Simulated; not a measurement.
# AlAg2: from a guess to a relaxed structure, part 2 of 4

Where does this trial cell of AlAg2 go when cell and atoms are let free?

DFT PBE, scalar-relativistic, plane waves, PAW. Earlier steps stand in the parts before.

### Step 4. Another rough relaxation

The last step of the unfinished run is taken as the new start.

Contents of input.yaml:

```yaml
crystal:
  lattice:
    - [2.7810219343, -1.859e-07, 0.0]
    - [-1.3905108062, 2.4084357365, 0.0]
    - [0.0, 0.0, 31.09911016]
  atoms:
    - { symbol: Al, position: [0.6666666667, 0.3333333333, 0.2999440844] }
    - { symbol: Ag, position: [0.6666666667, 0.3333333333, 0.2152551448] }
    - { symbol: Ag, position: [0.3333333333, 0.6666666667, 0.3753475903] }
  periodic: [true, true, false]
basis:
  ecutwfc: 420
kpoints:
  mp_grid: { grid: [6, 6, 1] }
hamiltonian:
  xc: pbe
scf:
  occupations: { method: gaussian, width: 0.1 }
  lower_state_search: "off"
output:
  forces: true
  stress: true
  eigenvalues: true
relax:
  adjacent_minimum: "off"
  f_tol: 0.04
  max_steps: 70
  cell: { stress_2d_tol: 0.16 }
```

On the command line:

```sh
> dft run input.yaml --threads 1 --pin off --max-ram 2560MiB --backend cpu --events-out ev --progress --plain --runs-dir out
```

Output:

```text
Warning: crystal.periodic: the lattice vector that does not repeat stood 0.000° off the slab's normal, 31.099 Å along it as the deck builds it. The run solves the slab on a vector along the normal, 33.757 Å long, with every atom where it was (on the deck's vector they left 26.12 Å outside them, and the widest stretch free of ions among them is 2.63 Å). A fractional position that the run reports is one of the run's cell, which starts as this one, and not of the deck's: it goes into a deck with that cell's vectors. The slab on that cell runs as it stands in a deck that lists each atom with its symbol and moment, types crystal.periodic and leaves out crystal.checkpoint, crystal.saddle_side, crystal.structure_sha256, crystal.space_group, crystal.setting, crystal.reduce_to_primitive, crystal.supercell, crystal.defects and each atom's wyckoff. Where those keys changed the vectors of the plane, lay the indices of each lattice_plane and lattice_line anew on these rows. Along the normal they count this vector already. An outside_sphere can name other atoms there (type this run's as sites). In the order of the run's atom list the slab is: crystal.lattice: [[2.7810219343, -1.859e-7, 0.0], [-1.3905108062, 2.4084357365, 0.0], [-0.0, -0.0, 33.75746519677659]]; position: [0.6666666667, 0.3333333333, 0.2763238906778652]; position: [0.6666666667, 0.3333333333, 0.19830409130603696]; position: [0.3333333333, 0.6666666667, 0.3457894717801521];
Warning: RAYON_NUM_THREADS=1 ignored (pool sized by the plan → 1); use --threads N
crystal.periodic: the lattice vector that does not repeat stood 0.000° off the slab's normal, 31.099 Å along it as the deck builds it. The run solves the slab on a vector along the normal, 33.757 Å long, with every atom where it was (on the deck's vector they left 26.12 Å outside them, and the widest stretch free of ions among them is 2.63 Å). A fractional position that the run reports is one of the run's cell, which starts as this one, and not of the deck's: it goes into a deck with that cell's vectors. The slab on that cell runs as it stands in a deck that lists each atom with its symbol and moment, types crystal.periodic and leaves out crystal.checkpoint, crystal.saddle_side, crystal.structure_sha256, crystal.space_group, crystal.setting, crystal.reduce_to_primitive, crystal.supercell, crystal.defects and each atom's wyckoff. Where those keys changed the vectors of the plane, lay the indices of each lattice_plane and lattice_line anew on these rows. Along the normal they count this vector already. An outside_sphere can name other atoms there (type this run's as sites). In the order of the run's atom list the slab is: crystal.lattice: [[2.7810219343, -1.859e-7, 0.0], [-1.3905108062, 2.4084357365, 0.0], [-0.0, -0.0, 33.75746519677659]]; position: [0.6666666667, 0.3333333333, 0.2763238906778652]; position: [0.6666666667, 0.3333333333, 0.19830409130603696]; position: [0.3333333333, 0.6666666667, 0.3457894717801521];
Engine: dft, x86_64-unknown-linux-gnu
Pseudopotentials: kind: paw
Pseudopotential: Al, paw, valence charge 3, recommended cutoff 420 eV (normal), Al.paw
Pseudopotential: Ag, paw, valence charge 19, recommended cutoff 420 eV (normal), Ag.paw
Functional definition: PBE
  parameter kappa = 0.804
  parameter beta = 0.06672455060314922
  exchange = pbe_x(kappa = kappa, mu = beta*pi^2/3)
  correlation = pbe_c(beta = beta)
Crystal: 3 atoms, lattice volume = 226.105 Å³
Basis set: ecut = 420 eV, 4457 PW (Γ), exchange–correlation on 40×40×480 points (8 copies of the dense FFT grid, shifted against one another)
Bands: 25, of which v1, the nominal top of the filled ones, is band 21 counted from 1 (20 counted from 0)
Symmetry: 6 space group operations
Space group: P3m1 (ITA 156), of the structure as read, at distance tolerance 6.1e-5 Å
k-points: 7 of 36 (time reversal used)
Non-local potential: Al, projectors of the file, l = 0: 2, l = 1: 2, l = 2: 1
Non-local potential: Ag, projectors of the file, l = 0: 3, l = 1: 2, l = 2: 2, l = 3: 1
PAW form: soft (Blöchl's): semilocal exchange-correlation on the pseudo side does not see the compensation charge
PAW one-centre angular grid: Al, 110 points (default); XC on 64 Gauss nodes
PAW one-centre angular grid: Ag, 590 points (default); XC on 64 Gauss nodes
Initial density: superposition of atomic densities (neutral atoms: chi_scale 0, normalization atom), corrected by the library's trained network
Initial wavefunctions: pseudopotential atomic-orbital guess
Functional: x = pbe(κ = 0.804, μ = 0.2195149727645171), c = pbe(β = 0.06672455060314922)
SCF iter   1: F=—  HF=-15717.563051 eV  |F-HF|=—  |Δ(HF+E_count)|=         —  Δρ=3.44e-3  dr2=1.24e-1  ethr=1.77e-3  ⟨swp⟩=13.4  Hψ=1378  notcnv=0
preconditioner: auto → LDOS  [insulator: Δε(μ)=0.105 eV  Ē_g=8.060 eV  σ=0.100 eV  W_gap=0.54  n_scr=22 (ndim 8)  ℏωp=12.3 eV  f_vac=0.731  D(μ)=4.63/eV (n_scr^D=20)  ε∞_Penn≈3.3  β→1.0]
SCF iter   2: F=—  HF=-15717.555659 eV  |F-HF|=—  |Δ(HF+E_count)|=   7.39e-3  Δρ=1.78e-3  dr2=1.98e-2  ethr=3.02e-4  ⟨swp⟩=3.1  Hψ=332  notcnv=0  defer=1
SCF iter   3: F=—  HF=-15717.556533 eV  |F-HF|=—  |Δ(HF+E_count)|=   8.74e-4  Δρ=1.59e-3  dr2=8.69e-3  ethr=4.83e-5  ⟨swp⟩=3.0  Hψ=361  notcnv=0  defer=1
SCF iter   4: F=—  HF=-15717.555117 eV  |F-HF|=—  |Δ(HF+E_count)|=   1.42e-3  Δρ=3.66e-4  dr2=1.18e-3  ethr=2.12e-5  ⟨swp⟩=2.7  Hψ=315  notcnv=0  defer=1
SCF iter   5: F=—  HF=-15717.555150 eV  |F-HF|=—  |Δ(HF+E_count)|=   3.33e-5  Δρ=2.12e-4  dr2=2.42e-4  ethr=2.88e-6  ⟨swp⟩=3.0  Hψ=340  notcnv=0  defer=1
SCF iter   6: F=—  HF=-15717.555133 eV  |F-HF|=—  |Δ(HF+E_count)|=   1.79e-5  Δρ=7.26e-5  dr2=1.37e-4  ethr=5.90e-7  ⟨swp⟩=3.1  Hψ=328  notcnv=0  defer=1
SCF iter   7: F=—  HF=-15717.555135 eV  |F-HF|=—  |Δ(HF+E_count)|=   2.86e-6  Δρ=4.55e-5  dr2=5.50e-5  ethr=3.33e-7  ⟨swp⟩=1.4  Hψ=208  notcnv=0  defer=1
SCF iter   8: F=—  HF=-15717.555188 eV  |F-HF|=—  |Δ(HF+E_count)|=   5.23e-5  Δρ=2.72e-5  dr2=1.55e-5  ethr=1.34e-7  ⟨swp⟩=1.4  Hψ=214  notcnv=0  defer=1
SCF iter   9: F=—  HF=-15717.555189 eV  |F-HF|=—  |Δ(HF+E_count)|=   1.06e-6  Δρ=1.60e-5  dr2=2.91e-6  ethr=3.77e-8  ⟨swp⟩=1.6  Hψ=205  notcnv=0  defer=1
SCF iter  10: F=—  HF=-15717.555189 eV  |F-HF|=—  |Δ(HF+E_count)|=   1.71e-7  Δρ=1.18e-5  dr2=5.08e-7  ethr=7.09e-9  ⟨swp⟩=2.1  Hψ=242  notcnv=0  defer=1
SCF iter  11: F=—  HF=-15717.555189 eV  |F-HF|=—  |Δ(HF+E_count)|=   4.36e-7  Δρ=8.95e-6  dr2=1.78e-7  ethr=1.24e-9  ⟨swp⟩=3.0  Hψ=372  notcnv=0  defer=1
SCF iter  12: F=-15717.555189 eV  HF=-15717.555189 eV  |F-HF|=5.66e-9  |Δ(HF+E_count)|=   3.21e-8  Δρ=2.53e-6  dr2=1.35e-8  ethr=2.44e-10  ⟨swp⟩=11.1  Hψ=992  notcnv=0
SCF 1 converged in 12 iterations: F = -15717.555189 eV  dr2 = 1.35e-8
relax step   1: F+E_penalty+E_count = -15717.55518934 eV  Δ(F+E_penalty+E_count) = +0.000e0 eV  max|allowed force component| = 4.003e-1 eV/Å  Δτ_max = 0.0000 Å  P = +2.931 N/m  Ω = 226.105 Å³  fix = [c, alpha, beta]  reactions: c +0.000 N/m  (12 SCF iters, dr2 threshold 1.00e-7 eV, accepted)
Crystal: 3 atoms, lattice volume = 231.993 Å³
Basis set: ecut = 420 eV, 4577 PW (Γ), exchange–correlation on 40×40×480 points (8 copies of the dense FFT grid, shifted against one another)
Initial density: handed on by an earlier stage of this run
Initial wavefunctions: those handed on with the density
iter 1 solved again at ethr=4.79e-4 eV; its pass at ethr=3.10e-3 eV (dr2=1.96e-1 eV) is discarded
SCF iter   1: F=—  HF=-15717.625104 eV  |F-HF|=—  |Δ(HF+E_count)|=         —  Δρ=4.74e-3  dr2=1.99e-1  ethr=4.79e-4  ⟨swp⟩=2.0  Hψ=1336  notcnv=0
preconditioner: auto → LDOS  [metal: Δε(μ)=0.024 eV  Ē_g=7.848 eV  σ=0.100 eV  W_gap=0.13  n_scr=20 (ndim 8)  ℏωp=12.2 eV  f_vac=0.725  D(μ)=6.01/eV (n_scr^D=22)  β→1.0]
SCF iter   2: F=—  HF=-15717.617468 eV  |F-HF|=—  |Δ(HF+E_count)|=   7.64e-3  Δρ=3.59e-3  dr2=1.34e-1  ethr=4.79e-4  ⟨swp⟩=2.6  Hψ=318  notcnv=0
SCF iter   3: F=—  HF=-15717.608242 eV  |F-HF|=—  |Δ(HF+E_count)|=   9.23e-3  Δρ=1.82e-3  dr2=2.57e-2  ethr=3.26e-4  ⟨swp⟩=3.4  Hψ=395  notcnv=0  defer=1
SCF iter   4: F=—  HF=-15717.606565 eV  |F-HF|=—  |Δ(HF+E_count)|=   1.68e-3  Δρ=8.39e-4  dr2=7.08e-3  ethr=6.26e-5  ⟨swp⟩=2.0  Hψ=236  notcnv=0  defer=1
SCF iter   5: F=—  HF=-15717.606328 eV  |F-HF|=—  |Δ(HF+E_count)|=   2.38e-4  Δρ=2.16e-4  dr2=4.35e-4  ethr=1.73e-5  ⟨swp⟩=2.1  Hψ=248  notcnv=0  defer=1
SCF iter   6: F=—  HF=-15717.606417 eV  |F-HF|=—  |Δ(HF+E_count)|=   8.92e-5  Δρ=8.84e-5  dr2=2.95e-5  ethr=1.06e-6  ⟨swp⟩=2.6  Hψ=312  notcnv=0  defer=1
SCF iter   7: F=—  HF=-15717.606497 eV  |F-HF|=—  |Δ(HF+E_count)|=   7.98e-5  Δρ=4.98e-5  dr2=5.58e-6  ethr=7.19e-8  ⟨swp⟩=3.0  Hψ=360  notcnv=0  defer=1
SCF iter   8: F=—  HF=-15717.606498 eV  |F-HF|=—  |Δ(HF+E_count)|=   1.43e-6  Δρ=1.69e-5  dr2=8.05e-7  ethr=1.36e-8  ⟨swp⟩=3.0  Hψ=364  notcnv=0  defer=1
SCF iter   9: F=-15717.606499 eV  HF=-15717.606499 eV  |F-HF|=2.97e-8  |Δ(HF+E_count)|=   8.60e-7  Δρ=9.69e-6  dr2=2.75e-7  ethr=7.32e-10  ⟨swp⟩=12.7  Hψ=1060  notcnv=0
SCF 2 converged in 9 iterations: F = -15717.606499 eV  dr2 = 2.75e-7
relax step   2: F+E_penalty+E_count = -15717.60649885 eV  Δ(F+E_penalty+E_count) = -5.131e-2 eV  max|allowed force component| = 1.361e-1 eV/Å  Δτ_max = 0.1139 Å  P = -1.138 N/m  Ω = 231.993 Å³  energy of the carried Pulay correction = -5.835e-4 eV  fix = [c, alpha, beta]  reactions: c -0.000 N/m  (9 SCF iters, dr2 threshold 3.00e-7 eV, accepted)
Crystal: 3 atoms, lattice volume = 230.178 Å³
Basis set: ecut = 420 eV, 4541 PW (Γ), exchange–correlation on 40×40×480 points (8 copies of the dense FFT grid, shifted against one another)
iter 1 solved again at ethr=3.44e-5 eV; its pass at ethr=3.10e-3 eV (dr2=1.41e-2 eV) is discarded
SCF iter   1: F=—  HF=-15717.620374 eV  |F-HF|=—  |Δ(HF+E_count)|=         —  Δρ=1.44e-3  dr2=1.53e-2  ethr=3.44e-5  ⟨swp⟩=3.0  Hψ=1306  notcnv=0
preconditioner: auto → LDOS  [metal: Δε(μ)=0.056 eV  Ē_g=7.772 eV  σ=0.100 eV  W_gap=0.30  n_scr=20 (ndim 8)  ℏωp=12.2 eV  f_vac=0.722  D(μ)=5.43/eV (n_scr^D=22)  β→1.0]
SCF iter   2: F=—  HF=-15717.619070 eV  |F-HF|=—  |Δ(HF+E_count)|=   1.30e-3  Δρ=7.69e-4  dr2=8.02e-3  ethr=3.44e-5  ⟨swp⟩=2.4  Hψ=284  notcnv=0
SCF iter   3: F=—  HF=-15717.618861 eV  |F-HF|=—  |Δ(HF+E_count)|=   2.08e-4  Δρ=6.66e-4  dr2=1.56e-3  ethr=1.95e-5  ⟨swp⟩=3.1  Hψ=337  notcnv=0
SCF iter   4: F=—  HF=-15717.618645 eV  |F-HF|=—  |Δ(HF+E_count)|=   2.16e-4  Δρ=1.91e-4  dr2=6.52e-4  ethr=3.80e-6  ⟨swp⟩=2.7  Hψ=314  notcnv=0
SCF iter   5: F=—  HF=-15717.618641 eV  |F-HF|=—  |Δ(HF+E_count)|=   4.27e-6  Δρ=1.01e-4  dr2=1.54e-4  ethr=1.59e-6  ⟨swp⟩=2.1  Hψ=257  notcnv=0
SCF iter   6: F=—  HF=-15717.618638 eV  |F-HF|=—  |Δ(HF+E_count)|=   2.71e-6  Δρ=4.25e-5  dr2=7.43e-5  ethr=3.75e-7  ⟨swp⟩=2.0  Hψ=212  notcnv=0
SCF iter   7: F=—  HF=-15717.618642 eV  |F-HF|=—  |Δ(HF+E_count)|=   4.08e-6  Δρ=3.30e-5  dr2=3.47e-5  ethr=1.81e-7  ⟨swp⟩=1.4  Hψ=199  notcnv=0
SCF iter   8: F=—  HF=-15717.618640 eV  |F-HF|=—  |Δ(HF+E_count)|=   2.22e-6  Δρ=2.05e-5  dr2=6.08e-6  ethr=8.47e-8  ⟨swp⟩=1.9  Hψ=201  notcnv=0
SCF iter   9: F=—  HF=-15717.618641 eV  |F-HF|=—  |Δ(HF+E_count)|=   1.01e-6  Δρ=1.57e-5  dr2=1.01e-6  ethr=1.48e-8  ⟨swp⟩=2.3  Hψ=272  notcnv=0
SCF iter  10: F=-15717.618642 eV  HF=-15717.618641 eV  |F-HF|=1.02e-7  |Δ(HF+E_count)|=   2.86e-7  Δρ=9.13e-6  dr2=1.95e-7  ethr=7.32e-10  ⟨swp⟩=8.7  Hψ=1102  notcnv=0
SCF 3 converged in 10 iterations: F = -15717.618642 eV  dr2 = 1.95e-7
relax step   3: F+E_penalty+E_count = -15717.61864159 eV  Δ(F+E_penalty+E_count) = -1.214e-2 eV  max|allowed force component| = 9.390e-2 eV/Å  Δτ_max = 0.0486 Å  P = -1.139 N/m  Ω = 230.178 Å³  energy of the carried Pulay correction = -4.052e-4 eV  fix = [c, alpha, beta]  reactions: c -0.000 N/m  (10 SCF iters, dr2 threshold 3.00e-7 eV, accepted)
[... 16 lines left out ...]
relax step   4: F+E_penalty+E_count = -15717.63829559 eV  Δ(F+E_penalty+E_count) = -1.965e-2 eV  max|allowed force component| = 4.487e-2 eV/Å  Δτ_max = 0.1989 Å  P = +1.445 N/m  Ω = 221.361 Å³  energy of the carried Pulay correction = +4.812e-4 eV  fix = [c, alpha, beta]  reactions: c +0.000 N/m  (11 SCF iters, dr2 threshold 3.00e-7 eV, accepted)
[... 14 lines left out ...]
relax step   5: F+E_penalty+E_count = -15717.64157922 eV  Δ(F+E_penalty+E_count) = -3.284e-3 eV  max|allowed force component| = 4.210e-2 eV/Å  Δτ_max = 0.0702 Å  P = -0.477 N/m  Ω = 225.367 Å³  energy of the carried Pulay correction = +7.414e-5 eV  fix = [c, alpha, beta]  reactions: c -0.000 N/m  (9 SCF iters, dr2 threshold 3.00e-7 eV, accepted)
[... 14 lines left out ...]
relax step   6: F+E_penalty+E_count = -15717.64334638 eV  Δ(F+E_penalty+E_count) = -1.767e-3 eV  max|allowed force component| = 2.388e-3 eV/Å  Δτ_max = 0.0317 Å  P = +0.051 N/m  Ω = 223.998 Å³  energy of the carried Pulay correction = +2.124e-4 eV  fix = [c, alpha, beta]  reactions: c +0.000 N/m  (9 SCF iters, dr2 threshold 2.53e-7 eV, accepted)
Initial wavefunctions: pseudopotential atomic-orbital guess (no wavefunctions were taken with the density)
iter 1 solved again at ethr=6.74e-7 eV; its pass at ethr=3.10e-3 eV (dr2=2.76e-4 eV) is discarded
SCF iter   1: F=—  HF=-15717.643039 eV  |F-HF|=—  |Δ(HF+E_count)|=         —  Δρ=1.31e-5  dr2=1.22e-7  ethr=6.74e-7  ⟨swp⟩=4.9  Hψ=2011  notcnv=0
eigensolver tolerance schedule: the retry pair's looser diagonalisation over-reported the residual by 2266.12 of it (diagonalisation noise at 0.97 of the residual, at the tolerance the schedule requests for it); recorded, not acted on — ethr = c·dr2/N_el stays at c = 1.0e-1
preconditioner: auto → LDOS  [insulator: Δε(μ)=0.250 eV  Ē_g=7.763 eV  σ=0.100 eV  W_gap=0.67  n_scr=22 (ndim 8)  ℏωp=12.4 eV  f_vac=0.713  D(μ)=3.45/eV (n_scr^D=16)  ε∞_Penn≈3.6  β→1.0]
SCF iter   2: F=—  HF=-15717.643146 eV  |F-HF|=—  |Δ(HF+E_count)|=   1.07e-4  Δρ=1.07e-5  dr2=4.83e-7  ethr=2.97e-10  ⟨swp⟩=4.9  Hψ=610  notcnv=0
SCF iter   3: F=—  HF=-15717.643146 eV  |F-HF|=—  |Δ(HF+E_count)|=   6.79e-8  Δρ=2.47e-6  dr2=6.50e-8  ethr=2.97e-10  ⟨swp⟩=2.6  Hψ=344  notcnv=0
SCF iter   4: F=—  HF=-15717.643146 eV  |F-HF|=—  |Δ(HF+E_count)|=   3.34e-9  Δρ=8.11e-7  dr2=7.97e-9  ethr=1.59e-10  ⟨swp⟩=3.0  Hψ=308  notcnv=0
SCF iter   5: F=—  HF=-15717.643146 eV  |F-HF|=—  |Δ(HF+E_count)|=   4.54e-9  Δρ=6.33e-7  dr2=3.93e-9  ethr=1.94e-11  ⟨swp⟩=3.3  Hψ=338  notcnv=0
SCF iter   6: F=—  HF=-15717.643146 eV  |F-HF|=—  |Δ(HF+E_count)|=   4.02e-9  Δρ=3.28e-7  dr2=1.10e-9  ethr=9.58e-12  ⟨swp⟩=2.6  Hψ=285  notcnv=0
SCF iter   7: F=—  HF=-15717.643146 eV  |F-HF|=—  |Δ(HF+E_count)|=  2.09e-10  Δρ=1.42e-7  dr2=1.40e-10  ethr=1.00e-12  ⟨swp⟩=9.7  Hψ=1161  notcnv=0
SCF iter   8: F=-15717.643146 eV  HF=-15717.643146 eV  |F-HF|=7.79e-10  |Δ(HF+E_count)|=  8.99e-10  Δρ=7.29e-8  dr2=1.24e-11  ethr=1.00e-12  ⟨swp⟩=5.9  Hψ=711  notcnv=0
SCF 7 converged in 8 iterations: F = -15717.643146 eV  dr2 = 1.24e-11
relax step   7: F+E_penalty+E_count = -15717.64314600 eV  Δ(F+E_penalty+E_count) = +2.004e-4 eV  max|allowed force component| = 2.349e-3 eV/Å  Δτ_max = 0.0000 Å  P = +0.052 N/m  Ω = 223.998 Å³  fix = [c, alpha, beta]  reactions: c +0.000 N/m  stress off target by 5.23e-2 N/m on what of the cell is left free  SCF on the basis re-selected at this cell (its energy is not comparable with the rows above)  (8 SCF iters)
basis re-selected at this cell: Δ(F+E_penalty+E_count) = +2.004e-4 eV, ΔP = +0.001 N/m vs the last step (what re-selecting the basis moved, of the pressure what is left beyond the Pulay correction that the steps carried, after the strain that the cell walked since its last selection, with what the two solves' SCF thresholds leave and, on support functions, any second-order correction that the steps lacked; it is no measure of the basis error at this ecutwfc). This SCF's stress stands 5.23e-2 N/m from its target on what of the cell is left free (relax.cell.stress_2d_tol is 1.60e-1 N/m) and its largest allowed force component is 2.35e-3 eV/Å (relax.f_tol is 4.00e-2 eV/Å): within both
SCF converged after 8 iterations
Free energy (F): -15717.643146 eV
Harris-Foulkes:  -15717.643146 eV  (|F-HF|=7.79e-10)
Internal energy: -15717.625920 eV  (E = F + TS)
E sigma→0 (E₀):  -15717.634533 eV
Entropy (-TS):   -0.017226 eV (-5.742 meV/atom)
Fermi energy:    -4.803328 eV
--- Per-component energies (eV) ---
  E_band       = -1343.028963
  E_kinetic    = 1076.144851
  E_local      = -129195.214003  (includes V_loc(G=0)·N_el)
  E_nonlocal   = 169.748093
  E_hartree    = 63965.058344
  E_xc         = -408.140754
  E_vxc        = -496.883335  (∫ρ·V_xc dr)
  E_paw        = -8271.243894  (= ΣΔE_a)
  E_vpaw       = -826.942236  (= ΣTr[D̂ρ^β])
  E_aug_tail   = 0.000603  (compensation charges beyond the density's cutoff)
  E_ewald      = 56946.020840
  E_smearing   = -0.017226  (= −TS)
  E_closure    = -0.000000  (closes the sum)
  Σ components = -15717.643146   (vs F -15717.643146, Δ=0.00e0)
--- Forces (eV/Å), atoms counted from 1 ---
  atom   1  Al     0.00000000     0.00000000     0.00038239
  atom   2  Ag     0.00000000     0.00000000    -0.00234953
  atom   3  Ag    -0.00000000    -0.00000000     0.00196653
  max |Σ_I F_I| component: 6.06e-7 eV/Å
--- 2D stress c σ (N/m, compression-positive) ---
        0.052313       0.000000       0.000000
        0.000000       0.052313      -0.000000
        0.000000      -0.000000       0.000000
  P = ½ c Tr σ = 0.0523 N/m
--- Band table (eV; the first three rows and the last of 7) ---
  k-point 0: bands = ["-97.0579", "-96.8530", "-60.4622", "-60.4622", "-60.4594", "-60.2693", "-60.2515", "-60.2515", "-14.2665", "-11.6885", "-11.3633", "-10.0358", "-9.7783", "-9.7783", "-9.5602", "-9.5602", "-8.4308", "-8.4308", "-8.2124", "-8.2124", "-8.1157", "-6.0328", "-3.3624", "-0.5375", "-0.0947"]
  k-point 1: bands = ["-97.0526", "-96.8476", "-60.5135", "-60.4750", "-60.4532", "-60.3027", "-60.2643", "-60.2631", "-13.5771", "-11.0129", "-10.7535", "-9.9425", "-9.7976", "-9.7066", "-9.3214", "-9.1042", "-8.9713", "-8.7749", "-8.5247", "-8.3030", "-7.6740", "-5.0230", "-2.3004", "0.1174", "0.6548"]
  k-point 2: bands = ["-97.0419", "-96.8369", "-60.6151", "-60.5005", "-60.4407", "-60.4042", "-60.2897", "-60.2508", "-11.7265", "-11.0349", "-10.8390", "-10.0055", "-9.6395", "-9.1587", "-8.8317", "-8.7096", "-8.4801", "-8.2895", "-8.0767", "-7.3841", "-5.8808", "-3.1018", "-2.4940", "0.2529", "2.0317"]
  k-point 6: bands = ["-97.0338", "-96.8289", "-60.6056", "-60.6055", "-60.4314", "-60.3947", "-60.3947", "-60.2416", "-10.0254", "-9.9123", "-9.6629", "-9.6543", "-9.5779", "-9.5696", "-9.4624", "-9.4616", "-9.0174", "-8.7820", "-5.7740", "-5.7083", "-4.4150", "-1.2971", "-0.2676", "-0.1990", "1.2528"]
--- Relaxed structure (6 steps of the walk, 6 accepted, 1 SCFs on fresh bases) ---
  F+E_penalty+E_count = -15717.64314600 eV   max|allowed force component| = 2.349e-3 eV/Å   (the final SCF, on the basis selected at the relaxed cell)
  cell:  # Å, volume = 223.9981 Å³
    - [2.768037221991338, -1.8500666957883447e-7, -6.91540318322162e-84]
    - [-1.384018450775193, 2.3971906453687386, 1.1105507862956861e-83]
    - [-8.394269008707938e-83, 1.0719429777523034e-82, 33.75746519677659]
  atoms:
    - { symbol: Al, position: [0.6666666666666667, 0.33333333333333337, 0.2770025445836981] }
    - { symbol: Ag, position: [0.6666666666666667, 0.33333333333333337, 0.18917094468860624] }
    - { symbol: Ag, position: [0.33333333333333337, 0.6666666666666667, 0.35424396449174994] }
```

It took 80 s on 1 thread of Intel Xeon at 2.50GHz (Skylake/Cascade Lake), shared host; peak memory 0.43 GiB.

Step by step:

| step | energy from step 1 (eV/cell) | largest force component (eV/Å) | area (Å²) |
| --- | --- | --- | --- |
| 1 | 0.0000 | 0.4003 | 6.698 |
| 2 | -0.0513 | 0.1361 | 6.872 |
| 3 | -0.0635 | 0.0939 | 6.819 |
| 4 | -0.0831 | 0.0449 | 6.557 |
| 5 | -0.0864 | 0.0421 | 6.676 |
| 6 | -0.0882 | 0.0024 | 6.636 |
| 7 | -0.0880 | 0.0023 | 6.636 |

Step 1 is the start. The plane-wave basis is chosen anew at step 7, where the geometry repeats and the energy can jump. The program itself set the box along c to 33.8 Å, to cut off the images.

|  | before | after |
| --- | --- | --- |
| a (Å) | 2.781 | 2.768 |
| b (Å) | 2.781 | 2.768 |
| γ (°) | 120.0 | 120.0 |
| area (Å²/atom) | 2.23 | 2.21 |
| thickness between outermost nuclei (Å) | 4.98 | 5.57 |
| shortest distance (Å) | 2.634 | 2.768 |
| layer group | p3m1 (No. 69) | p3m1 (No. 69) |

[end of part 2 of 4]
